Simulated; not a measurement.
**In3Cu: convergence with k mesh**

Input of the first run (k mesh 2 × 2 × 2); the others differ in this setting and in those tied to it:

Contents of input.yaml:

```yaml
crystal:
  lattice:
    - [4.482767, 0.0, 0.0]
    - [0.0, 4.482767, 0.0]
    - [0.0, 0.0, 4.482767]
  atoms:
    - { symbol: In, position: [0.5, 0.5, 0.0] }
    - { symbol: In, position: [0.5, 0.0, 0.5] }
    - { symbol: In, position: [0.0, 0.5, 0.5] }
    - { symbol: Cu, position: [0.0, 0.0, 0.0] }
hamiltonian:
  xc: pbe
  pseudopotentials: { kind: paw }
kpoints:
  mp_grid: { grid: [2, 2, 2] }
scf:
  occupations: { method: gaussian, width: 0.05 }
output:
  forces: true
  stress: true
  eigenvalues: true
```

Potentials or basis: built-in PAW.

Launch:

```sh
$ dft run input.yaml --threads 2 --pin off --max-ram 5632MiB --backend cpu --events-out ev --progress --plain --runs-dir out
```

The cell comes from a database or a generator and needn't be the stable form of this composition.

Hardware: 2 threads of Intel(R) Xeon(R) 6975P-C (Granite Rapids), on a shared host.

Task: The values tried are 2 × 2 × 2, 3 × 3 × 3, 4 × 4 × 4, 5 × 5 × 5, 6 × 6 × 6, 7 × 7 × 7, 8 × 8 × 8, 10 × 10 × 10, loosest first. From which on does the pressure stay within 0.1 GPa of the tightest run that finished?

Result: From 8 × 8 × 8 on.

```
      k mesh  energy less the tightest run, at zero smearing (meV/atom)  pressure (GPa)  SCF cycles  CPU time (s)  peak memory (GiB)
   2 × 2 × 2                                                     306.31            4.95           7          0.75               0.36
   3 × 3 × 3                                                      80.73            2.03           7           0.7               0.36
   4 × 4 × 4                                                      -2.28            1.09           7           1.2               0.38
   5 × 5 × 5                                                      10.56            0.77           8           1.3               0.39
   6 × 6 × 6                                                       0.95            0.62           7           2.3                0.4
   7 × 7 × 7                                                       0.09            0.80           7           1.9               0.41
   8 × 8 × 8                                                       0.99            0.56           6           3.4               0.43
10 × 10 × 10                                                       0.00            0.48           7           4.5               0.46
```

Against the tightest run, the energy stays within 1 meV/atom from 6 × 6 × 6 on. Meshes of other sizes hit other points, so gaps and Fermi surfaces needn't settle smoothly. The tightest run that finished is the yardstick and may itself not be fully converged.
